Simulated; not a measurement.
**Na3PS4: relaxing cell and atoms**

Aim: for Na3PS4, one run (relaxing cell and atoms).

Program: an electronic-structure code. Level of theory: DFT r2SCAN+rVV10, scalar-relativistic, plane waves, PAW. These are calculated values, not measurements.

**Measured values to compare with.**

“Room-Temperature All-solid-state Rechargeable Sodium-ion Batteries with a Cl-doped Na3PS4 Superionic Conductor”, 2016, pmc:5028709 quotes, for a bulk crystal of Na3PS4: lattice constant a 6.952 Å; lattice constant c 7.076 Å.

The results are compared with them further down.

### 1 Starting point

Symmetry: P-42_1c, No. 114, tetragonal system. The conventional cell has a = 6.959 Å, b = 6.959 Å, c = 7.083 Å, α = 90.00°, β = 90.00°, γ = 90.00°. Na (site symmetry 2) has 6 S at 2.81 to 3.06 Å as nearest neighbours. Na (site symmetry -4) is surrounded by 4 S at 2.90 Å. Around P (site symmetry -4) lie 4 S at 2.05 Å. S (site symmetry 1) is surrounded by 1 P at 2.05 Å and 4 Na at 2.81 to 3.06 Å.

Structure file:

```cif
data_structure
_symmetry_space_group_name_H-M 'P 1'
_symmetry_Int_Tables_number 1
_cell_length_a 6.9587
_cell_length_b 6.9587
_cell_length_c 7.0832
_cell_angle_alpha 90.000
_cell_angle_beta 90.000
_cell_angle_gamma 90.000
_cell_volume 342.99
loop_
_atom_site_label
_atom_site_type_symbol
_atom_site_fract_x
_atom_site_fract_y
_atom_site_fract_z
_atom_site_occupancy
Na1 Na 0.00000 0.50000 0.42810 1
Na2 Na 0.50000 0.00000 0.57190 1
Na3 Na 0.50000 0.00000 0.07190 1
Na4 Na 0.00000 0.50000 0.92810 1
Na5 Na 0.00000 0.00000 0.00000 1
Na6 Na 0.50000 0.50000 0.50000 1
P1 P 0.00000 0.00000 0.50000 1
P2 P 0.50000 0.50000 0.00000 1
S1 S 0.31409 0.34547 0.16605 1
S2 S 0.34547 0.68591 0.83395 1
S3 S 0.68591 0.65453 0.16605 1
S4 S 0.65453 0.31409 0.83395 1
S5 S 0.81409 0.15453 0.33395 1
S6 S 0.84547 0.81409 0.66605 1
S7 S 0.18591 0.84547 0.33395 1
S8 S 0.15453 0.18591 0.66605 1
```

The structure rests on an entry of the Crystallography Open Database; cell or positions may have been set otherwise for this series.

### 2 Relaxing cell and atoms: Na3PS4, no spin

File input.yaml:

```yaml
crystal:
  lattice:
    - [6.9587, 0.0, 0.0]
    - [0.0, 6.9587, 0.0]
    - [0.0, 0.0, 7.0832]
  atoms:
    - { symbol: Na, position: [0.0, 0.5, 0.4281] }
    - { symbol: Na, position: [0.5, 0.0, 0.5719] }
    - { symbol: Na, position: [0.5, 0.0, 0.0719] }
    - { symbol: Na, position: [0.0, 0.5, 0.9281] }
    - { symbol: Na, position: [0.0, 0.0, 0.0] }
    - { symbol: Na, position: [0.5, 0.5, 0.5] }
    - { symbol: P, position: [0.0, 0.0, 0.5] }
    - { symbol: P, position: [0.5, 0.5, 0.0] }
    - { symbol: S, position: [0.31409, 0.34547, 0.16605] }
    - { symbol: S, position: [0.34547, 0.68591, 0.83395] }
    - { symbol: S, position: [0.68591, 0.65453, 0.16605] }
    - { symbol: S, position: [0.65453, 0.31409, 0.83395] }
    - { symbol: S, position: [0.81409, 0.15453, 0.33395] }
    - { symbol: S, position: [0.84547, 0.81409, 0.66605] }
    - { symbol: S, position: [0.18591, 0.84547, 0.33395] }
    - { symbol: S, position: [0.15453, 0.18591, 0.66605] }
scf:
  occupations: { method: gaussian, width: 0.02 }
output:
  forces: true
  stress: true
  eigenvalues: true
  write_density: true
  write_potential: true
  elf: true
  volumetric_format: npy
kpoints:
  mp_grid: { grid: [4, 4, 4] }
hamiltonian:
  xc: r2scan
  dispersion: rvv10
relax:
  f_tol: 0.01
  adjacent_minimum: "off"
  cell: { stress_tol: 0.05 }
```

Command:

```
> dft run input.yaml --threads 4 --pin off --max-ram 12288MiB --backend cpu --events-out ev --progress --plain --runs-dir out
```

The log of the run:

```text
Warning: RAYON_NUM_THREADS=4 ignored (pool sized by the plan → 4); use --threads N
Engine: dft, aarch64-unknown-linux-gnu
Pseudopotentials: kind: paw
Pseudopotential: Na, paw, valence charge 9, recommended cutoff 500 eV (meta_gga), Na.paw
Pseudopotential: P, paw, valence charge 5, recommended cutoff 500 eV (meta_gga), P.paw
Pseudopotential: S, paw, valence charge 6, recommended cutoff 500 eV (meta_gga), S.paw
Functional definition: r2SCAN+rVV10
  parameter k0 = 0.174
  parameter k1 = 0.065
  parameter a1 = 4.9479
  exchange = r2scan_x(k0 = k0, k1 = k1, a1 = a1)
  correlation = r2scan_c + rvv10(11.95, 0.0093)
Crystal: 16 atoms, lattice volume = 342.993 Å³
Basis set: ecut = 500 eV, 8697 PW (Γ), exchange–correlation on 240×240×240 points (64 copies of the dense FFT grid, shifted against one another)
Bands: 72, of which v1, the nominal top of the filled ones, is band 56 counted from 1 (55 counted from 0)
Symmetry: 8 space group operations
Space group: P-421c (ITA 114), of the structure as read, at distance tolerance 7.0e-5 Å
k-points: 18 of 64 (time reversal used)
Non-local potential: Na, projectors of the file, l = 0: 3, l = 1: 2, l = 2: 1
Non-local potential: P, projectors of the file, l = 0: 2, l = 1: 2, l = 2: 2
Non-local potential: S, projectors of the file, l = 0: 2, l = 1: 2, l = 2: 2
PAW form: soft (Blöchl's): semilocal exchange-correlation on the pseudo side does not see the compensation charge
rVV10 density: all electrons in the spheres
PAW frozen core: Na, regenerated for the run's functional (the file was generated under x = pbe(κ = 0.804, μ = 0.2195149727645171), c = pbe(β = 0.06672455060314922))
PAW frozen core: P, regenerated for the run's functional (the file was generated under x = pbe(κ = 0.804, μ = 0.2195149727645171), c = pbe(β = 0.06672455060314922))
PAW frozen core: S, regenerated for the run's functional (the file was generated under x = pbe(κ = 0.804, μ = 0.2195149727645171), c = pbe(β = 0.06672455060314922))
PAW one-centre angular grid: Na, 302 points (default); XC on 339 of its mesh's 2595 points in the sphere
PAW one-centre angular grid: P, 302 points (default); XC on 160 Gauss nodes
PAW one-centre angular grid: S, 302 points (default); XC on 160 Gauss nodes
Initial density: superposition of atomic densities (neutral atoms: chi_scale 0, normalization atom), corrected by the library's trained network
Initial wavefunctions: pseudopotential atomic-orbital guess
Functional: x = r2scan, c = r2scan + rvv10(b = 11.95, C = 0.0093); τ floored in thin density (d = 2e-4 eV/Å³)
SCF iter   1: F=—  HF=-17705.158833 eV  |F-HF|=—  |Δ(HF+E_count)|=         —  Δρ=6.68e-3  dr2=1.26e-1  dr2_τ=1.32e-1  ethr=1.77e-3  ⟨swp⟩=8.1  Hψ=5754  notcnv=0  defer=24
preconditioner: auto → Resta (q_TF=auto, 2.264 Å⁻¹)  ε∞=3.2  [insulator: Δε(μ)=2.703 eV  Ē_g=10.865 eV  σ=0.020 eV  W_gap=1.00  n_scr=80 (ndim 8)  ℏωp=16.0 eV  f_vac=0.009  D(μ)=0.00/eV (n_scr^D=0)  ε∞_Penn≈3.2]
SCF iter   2: F=—  HF=-17705.259138 eV  |F-HF|=—  |Δ(HF+E_count)|=   1.00e-1  Δρ=2.73e-3  dr2=1.50e-2  dr2_τ=1.81e-3  ethr=1.13e-4  ⟨swp⟩=2.1  Hψ=2538  notcnv=0  defer=145
SCF iter   3: F=—  HF=-17705.254630 eV  |F-HF|=—  |Δ(HF+E_count)|=   4.51e-3  Δρ=8.61e-4  dr2=1.52e-3  dr2_τ=1.46e-4  ethr=1.34e-5  ⟨swp⟩=3.0  Hψ=2303  notcnv=0  defer=145
SCF iter   4: F=—  HF=-17705.254680 eV  |F-HF|=—  |Δ(HF+E_count)|=   5.04e-5  Δρ=1.88e-4  dr2=1.10e-4  dr2_τ=1.44e-5  ethr=1.35e-6  ⟨swp⟩=2.0  Hψ=1462  notcnv=0  defer=145
SCF iter   5: F=—  HF=-17705.254683 eV  |F-HF|=—  |Δ(HF+E_count)|=   2.68e-6  Δρ=3.45e-5  dr2=6.34e-6  dr2_τ=3.22e-7  ethr=9.82e-8  ⟨swp⟩=2.1  Hψ=1619  notcnv=0  defer=145
SCF iter   6: F=—  HF=-17705.254936 eV  |F-HF|=—  |Δ(HF+E_count)|=   2.53e-4  Δρ=9.99e-6  dr2=3.62e-7  dr2_τ=3.65e-8  ethr=5.66e-9  ⟨swp⟩=2.0  Hψ=1719  notcnv=0  defer=145
SCF iter   7: F=-17705.254936 eV  HF=-17705.254936 eV  |F-HF|=2.45e-9  |Δ(HF+E_count)|=   2.04e-9  Δρ=2.32e-6  dr2=2.20e-8  dr2_τ=1.73e-9  ethr=8.93e-11  ⟨swp⟩=18.4  Hψ=10346  notcnv=0
SCF 1 converged in 7 iterations: F = -17705.254936 eV  dr2 = 2.20e-8
relax step   1: F+E_penalty+E_count = -17705.25493601 eV  Δ(F+E_penalty+E_count) = +0.000e0 eV  max|allowed force component| = 1.369e-1 eV/Å  Δτ_max = 0.0000 Å  P = -0.511 GPa  Ω = 342.993 Å³  (7 SCF iters, dr2 threshold 1.00e-7 eV, accepted)
[... from here on, the SCF cycles and remarks between the steps are left out ...]
relax step   2: F+E_penalty+E_count = -17705.29616677 eV  Δ(F+E_penalty+E_count) = -4.123e-2 eV  max|allowed force component| = 2.771e-2 eV/Å  Δτ_max = 0.0305 Å  P = -0.131 GPa  Ω = 333.374 Å³  energy of the carried Pulay correction = +1.090e-3 eV  (6 SCF iters, dr2 threshold 1.17e-6 eV, accepted)
relax step   3: F+E_penalty+E_count = -17705.29871721 eV  Δ(F+E_penalty+E_count) = -2.550e-3 eV  max|allowed force component| = 1.265e-2 eV/Å  Δτ_max = 0.0113 Å  P = -0.002 GPa  Ω = 332.169 Å³  energy of the carried Pulay correction = +1.228e-3 eV  (6 SCF iters, dr2 threshold 5.29e-8 eV, accepted)
relax step   4: F+E_penalty+E_count = -17705.29999701 eV  Δ(F+E_penalty+E_count) = -1.280e-3 eV  max|allowed force component| = 9.424e-3 eV/Å  Δτ_max = 0.0254 Å  P = -0.030 GPa  Ω = 332.884 Å³  energy of the carried Pulay correction = +1.146e-3 eV  (7 SCF iters, dr2 threshold 1.00e-8 eV, accepted)
relax step   5: F+E_penalty+E_count = -17705.30015466 eV  Δ(F+E_penalty+E_count) = -1.577e-4 eV  max|allowed force component| = 9.206e-3 eV/Å  Δτ_max = 0.0120 Å  P = +0.009 GPa  Ω = 332.731 Å³  energy of the carried Pulay correction = +1.164e-3 eV  (8 SCF iters, accepted)
relax step   6: F+E_penalty+E_count = -17705.29906444 eV  Δ(F+E_penalty+E_count) = +1.090e-3 eV  max|allowed force component| = 9.202e-3 eV/Å  Δτ_max = 0.0000 Å  P = +0.007 GPa  Ω = 332.731 Å³  stress off target by 5.02e-2 GPa  SCF on the basis re-selected at this cell (its energy is not comparable with the rows above)  (5 SCF iters)
relax step   7: F+E_penalty+E_count = -17705.29918406 eV  Δ(F+E_penalty+E_count) = -1.196e-4 eV  max|allowed force component| = 5.587e-4 eV/Å  Δτ_max = 0.0014 Å  P = +0.002 GPa  Ω = 332.810 Å³  energy of the carried Pulay correction = -9.363e-6 eV  (5 SCF iters, dr2 threshold 6.29e-9 eV, accepted)
relax step   8: F+E_penalty+E_count = -17705.29918487 eV  Δ(F+E_penalty+E_count) = -8.113e-7 eV  max|allowed force component| = 5.624e-4 eV/Å  Δτ_max = 0.0000 Å  P = +0.002 GPa  Ω = 332.810 Å³  stress off target by 2.51e-3 GPa  SCF on the basis re-selected at this cell (its energy is not comparable with the rows above)  (5 SCF iters)
basis re-selected at this cell: Δ(F+E_penalty+E_count) = -8.113e-7 eV, ΔP = +0.000 GPa vs the last step (what re-selecting the basis moved, of the pressure what is left beyond the Pulay correction that the steps carried, after the strain that the cell walked since its last selection, with what the two solves' SCF thresholds leave and, on support functions, any second-order correction that the steps lacked; it is no measure of the basis error at this ecutwfc). This SCF's stress stands 2.51e-3 GPa from its target on what of the cell is left free (relax.cell.stress_tol is 5.00e-2 GPa) and its largest allowed force component is 5.62e-4 eV/Å (relax.f_tol is 1.00e-2 eV/Å): within both
SCF converged after 5 iterations
Free energy (F): -17705.299185 eV
Harris-Foulkes:  -17705.299185 eV  (|F-HF|=1.82e-11)
Internal energy: -17705.299185 eV  (E = F + TS)
E sigma→0 (E₀):  -17705.299185 eV
Fermi energy:    5.205717 eV
--- Per-component energies (eV) ---
  E_band       = -1398.906792
  E_kinetic    = 1732.953136
  E_local      = -9001.024248  (includes V_loc(G=0)·N_el)
  E_nonlocal   = 984.228104
  E_hartree    = 3206.161096
  E_xc         = -1070.502342
  E_vxc        = -1227.033893  (∫ρ·V_xc dr)
  E_paw        = -7633.210129  (= ΣΔE_a)
  E_vpaw       = -373.094231  (= ΣTr[D̂ρ^β])
  E_aug_tail   = 0.000007  (compensation charges beyond the density's cutoff)
  E_vtau       = 72.742205  (kinetic-family band-sum trace: ∫τ·v_τ [+ j·A + Jᵃ·Aᵃ] dr)
  E_ewald      = -5922.687388
  E_core_change = -1.217422  (= ΣΔE_core)
  E_smearing   = -0.000000  (= −TS)
  E_closure    = 0.000000  (closes the sum)
  Σ components = -17705.299185   (vs F -17705.299185, Δ=0.00e0)
--- Forces (eV/Å), atoms counted from 1 ---
  atom   1  Na     0.00000000    -0.00000000     0.00021969
  atom   2  Na     0.00000000    -0.00000000    -0.00021969
  atom   3  Na    -0.00000000    -0.00000000    -0.00021969
  atom   4  Na    -0.00000000    -0.00000000     0.00021969
  atom   5  Na     0.00000000    -0.00000000     0.00000000
  atom   6  Na     0.00000000    -0.00000000     0.00000000
  atom   7  P      0.00000000     0.00000000     0.00000000
  atom   8  P      0.00000000     0.00000000    -0.00000000
  atom   9  S     -0.00038182    -0.00030572     0.00056239
  atom  10  S     -0.00030572     0.00038182    -0.00056239
  atom  11  S      0.00038182     0.00030572     0.00056239
  atom  12  S      0.00030572    -0.00038182    -0.00056239
  atom  13  S     -0.00038182     0.00030572    -0.00056239
  atom  14  S     -0.00030572    -0.00038182     0.00056239
  atom  15  S      0.00038182    -0.00030572    -0.00056239
  atom  16  S      0.00030572     0.00038182     0.00056239
  max |Σ_I F_I| component: 4.23e-18 eV/Å
--- Stress (GPa, compression-positive) ---
        0.002471       0.000000       0.000000
        0.000000       0.002471       0.000000
        0.000000       0.000000       0.002507
  P = ⅓ Tr σ = 0.0025 GPa (0.025 kbar)
--- Band table (eV; the first three rows and the last of 18) ---
  k-point 0: bands = ["-49.4006", "-49.4006", "-49.1572", "-49.1572", "-49.1559", "-49.1559", "-19.8338", "-19.8338", "-19.8333", "-19.8333", "-19.7891", "-19.7886", "-19.6097", "-19.6091", "-19.5918", "-19.5918", "-19.5887", "-19.5887", "-19.5754", "-19.5753", "-19.5580", "-19.5580", "-19.5568", "-19.5568", "-11.8511", "-11.6326", "-8.7228", "-8.7228", "-8.7136", "-8.4918", "-8.4918", "-8.4520", "-4.3600", "-3.6876", "-1.2387", "-1.2298", "-1.2298", "-0.4335", "-0.4335", "-0.4235", "0.5893", "0.6068", "1.6643", "1.6975", "1.6975", "2.2401", "2.2468", "2.3094", "2.3137", "2.3137", "2.9572", "2.9592", "2.9592", "3.8658", "3.9046", "3.9046", "6.5068", "7.5832", "8.5927", "8.6105", "8.6105", "8.9127", "9.2078", "9.2078", "9.2313", "10.0331", "10.0832", "10.1820", "10.4168", "11.0713", "11.0713", "11.3573"]
[... 3 lines left out ...]
--- Relaxed structure (6 steps of the walk, 6 accepted, 2 SCFs on fresh bases) ---
  F+E_penalty+E_count = -17705.29918487 eV   max|allowed force component| = 5.624e-4 eV/Å   (the final SCF, on the basis selected at the relaxed cell)
  cell:  # Å, volume = 332.8103 Å³
    - [6.8720020892726, 2.1539016939081853e-34, 3.381983394178606e-18]
    - [6.940349902593042e-34, 6.8720020892726, -8.855396624271074e-34]
    - [3.442491381672712e-18, -9.013830940985655e-34, 7.04742022346918]
  atoms:
    - { symbol: Na, position: [1.5556764434051165e-19, 0.5, 0.4207323531282743] }
    - { symbol: Na, position: [0.5, -9.31179968456086e-20, 0.5792676468717255] }
    - { symbol: Na, position: [0.5, -9.311799684560908e-20, 0.07926764687172565] }
    - { symbol: Na, position: [1.5556764434051127e-19, 0.5, 0.9207323531282742] }
    - { symbol: Na, position: [-5.2584280571638544e-20, -9.311799684560891e-20, 5.166001711286705e-20] }
    - { symbol: Na, position: [0.5, 0.5, 0.49999999999999994] }
    - { symbol: P, position: [-5.25842805716375e-20, -9.311799684560868e-20, 0.49999999999999994] }
    - { symbol: P, position: [0.5, 0.5, 5.1660017112866324e-20] }
    - { symbol: S, position: [0.3075622223705909, 0.3472505844556737, 0.16669703573747457] }
    - { symbol: S, position: [0.3472505844556737, 0.6924377776294093, 0.8333029642625251] }
    - { symbol: S, position: [0.6924377776294093, 0.6527494155443263, 0.16669703573747457] }
    - { symbol: S, position: [0.6527494155443263, 0.3075622223705909, 0.8333029642625251] }
    - { symbol: S, position: [0.8075622223705908, 0.15274941554432633, 0.33330296426252537] }
    - { symbol: S, position: [0.8472505844556738, 0.8075622223705908, 0.6666970357374745] }
    - { symbol: S, position: [0.1924377776294091, 0.8472505844556738, 0.33330296426252537] }
    - { symbol: S, position: [0.15274941554432633, 0.1924377776294091, 0.6666970357374745] }
```

Run time: 7 min. Hardware: 4 threads of Arm Neoverse N1, shared host; peak memory 1.9 GiB.

The steps of the relaxation:

```
step  E - E(step 1) (eV/cell)  largest force component (eV/Å)  pressure (GPa)  volume (Å³)
   1                   0.0000                          0.1369           -0.51       342.99
   2                  -0.0412                          0.0277           -0.13       333.37
   3                  -0.0438                          0.0127            0.00       332.17
   4                  -0.0451                          0.0094           -0.03       332.88
   5                  -0.0452                          0.0092            0.01       332.73
   6                  -0.0441                          0.0092            0.01       332.73
   7                  -0.0442                          0.0006            0.00       332.81
   8                  -0.0442                          0.0006            0.00       332.81
```

Step 1 is the start. Steps 6, 8 each repeat the geometry before them on a plane-wave basis chosen anew, so the energy can jump there without any move.

|  | before | after | change |
| --- | --- | --- | --- |
| a (Å) | 6.959 | 6.872 | -1.2 % |
| b (Å) | 6.959 | 6.872 | -1.2 % |
| c (Å) | 7.083 | 7.047 | -0.5 % |
| volume (Å³/atom) | 21.44 | 20.80 | -3.0 % |
| shortest distance (Å) | 2.053 | 2.057 | +0.2 % |
| space group (0.01 Å) | P-42_1c | P-42_1c | same |

The run keeps the 8 symmetry operations of the start, so it could not have lowered the symmetry.

Density in a lattice plane of the grid's cell (edges 6.87 and 7.05 Å, at 0.500 of the third edge), which holds Na and P.

Values in e/Å³, 12 rows by 12 columns:
```
19.80  2.72  0.07  0.10  0.26  0.60  0.61  0.60  0.26  0.10  0.07  2.72
 1.71  0.25  0.06  0.13  0.22  0.28  0.28  0.28  0.22  0.13  0.06  0.25
 0.03  0.03  0.04  0.09  0.13  0.12  0.09  0.12  0.13  0.09  0.04  0.03
 0.02  0.02  0.03  0.04  0.05  0.05  0.05  0.05  0.05  0.04  0.03  0.02
 0.03  0.03  0.02  0.02  0.03  0.31  2.07  0.31  0.03  0.02  0.02  0.03
 2.87  0.34  0.02  0.02  0.04  3.17 19.00  3.17  0.04  0.02  0.02  0.34
19.80  2.72  0.05  0.03  0.04  0.31  2.07  0.31  0.04  0.03  0.05  2.72
 1.71  0.25  0.05  0.08  0.09  0.07  0.05  0.07  0.09  0.08  0.05  0.25
 0.03  0.04  0.10  0.24  0.27  0.16  0.09  0.16  0.27  0.24  0.10  0.04
 0.02  0.04  0.15  0.37  0.46  0.35  0.28  0.35  0.46  0.37  0.15  0.04
 0.03  0.04  0.10  0.24  0.43  0.71  0.61  0.71  0.43  0.24  0.10  0.04
 2.87  0.34  0.06  0.11  0.32  0.57  0.06  0.57  0.32  0.11  0.06  0.34
```
Columns run along the first of these edges and rows up along the second, over one cell in 12 and 12 even steps from the bottom left corner. Atoms in the plane (fractional): Na at (0.00, 0.42), Na at (0.00, 0.92), Na at (0.50, 0.50), P at (0.50, 0.00).

ELF in the same plane.

Values, 12 rows by 12 columns:
```
0.18 0.62 0.02 0.18 0.42 0.68 0.43 0.68 0.42 0.18 0.02 0.62
0.62 0.25 0.06 0.50 0.51 0.44 0.37 0.44 0.51 0.50 0.06 0.25
0.01 0.01 0.09 0.41 0.53 0.27 0.08 0.27 0.53 0.41 0.09 0.01
0.02 0.03 0.04 0.11 0.22 0.04 0.02 0.04 0.22 0.11 0.04 0.03
0.01 0.01 0.03 0.03 0.01 0.31 0.62 0.31 0.01 0.03 0.03 0.01
0.63 0.39 0.01 0.02 0.01 0.60 0.21 0.60 0.01 0.02 0.01 0.39
0.18 0.62 0.02 0.05 0.02 0.29 0.62 0.29 0.02 0.05 0.02 0.62
0.62 0.24 0.04 0.45 0.51 0.08 0.02 0.08 0.51 0.45 0.04 0.24
0.01 0.02 0.53 0.80 0.76 0.40 0.08 0.40 0.76 0.80 0.53 0.02
0.02 0.24 0.73 0.80 0.70 0.55 0.37 0.55 0.70 0.80 0.73 0.24
0.01 0.02 0.48 0.56 0.63 0.78 0.43 0.78 0.63 0.56 0.48 0.02
0.64 0.32 0.03 0.12 0.41 0.36 0.01 0.36 0.41 0.12 0.03 0.32
```
Columns run along the first of these edges and rows up along the second, over one cell in 12 and 12 even steps from the bottom left corner. Atoms in the plane (fractional): Na at (0.00, 0.42), Na at (0.00, 0.92), Na at (0.50, 0.50), P at (0.50, 0.00).

Both are smooth fields of the valence electrons: close to the nuclei they are not physical.

The highest ELF values outside the cores: 0.93 on the S–Na line, 0.9 Å from S; 0.92 in the shell around S, 0.9 Å from S; 0.89 on the P–S line, 0.8 Å from P.

### 3 Summary of results

```
step  volume (Å³/atom)  pressure (GPa)  energy (eV)  gap on the mesh (eV)   time
   2             20.80             0.0   -17705.299                  2.60  7 min
```

```
            quantity                                                                      value
relaxed cell, step 2  a = 6.872 Å, b = 6.872 Å, c = 7.047 Å, α = 90.00°, β = 90.00°, γ = 90.00°
```

**Reading.** Against the measured lattice constant a of Na3PS4, 6.952 Å (quoted in “Room-Temperature All-solid-state Rechargeable Sodium-ion Batteries with a Cl-doped Na3PS4 Superionic Conductor”, 2016, pmc:5028709), the calculated 6.872 Å is off by -1.2 %. Measured lattice constant c of Na3PS4: 7.076 Å (quoted in “Room-Temperature All-solid-state Rechargeable Sodium-ion Batteries with a Cl-doped Na3PS4 Superionic Conductor”, 2016, pmc:5028709). This calculation gives 7.047 Å (-0.4 %). That is the cell relaxed with r2SCAN+rVV10, without thermal expansion or zero-point motion.

These are semilocal Kohn-Sham gaps, which aren't the measured quantity. Such gaps usually fall short of the measured ones.
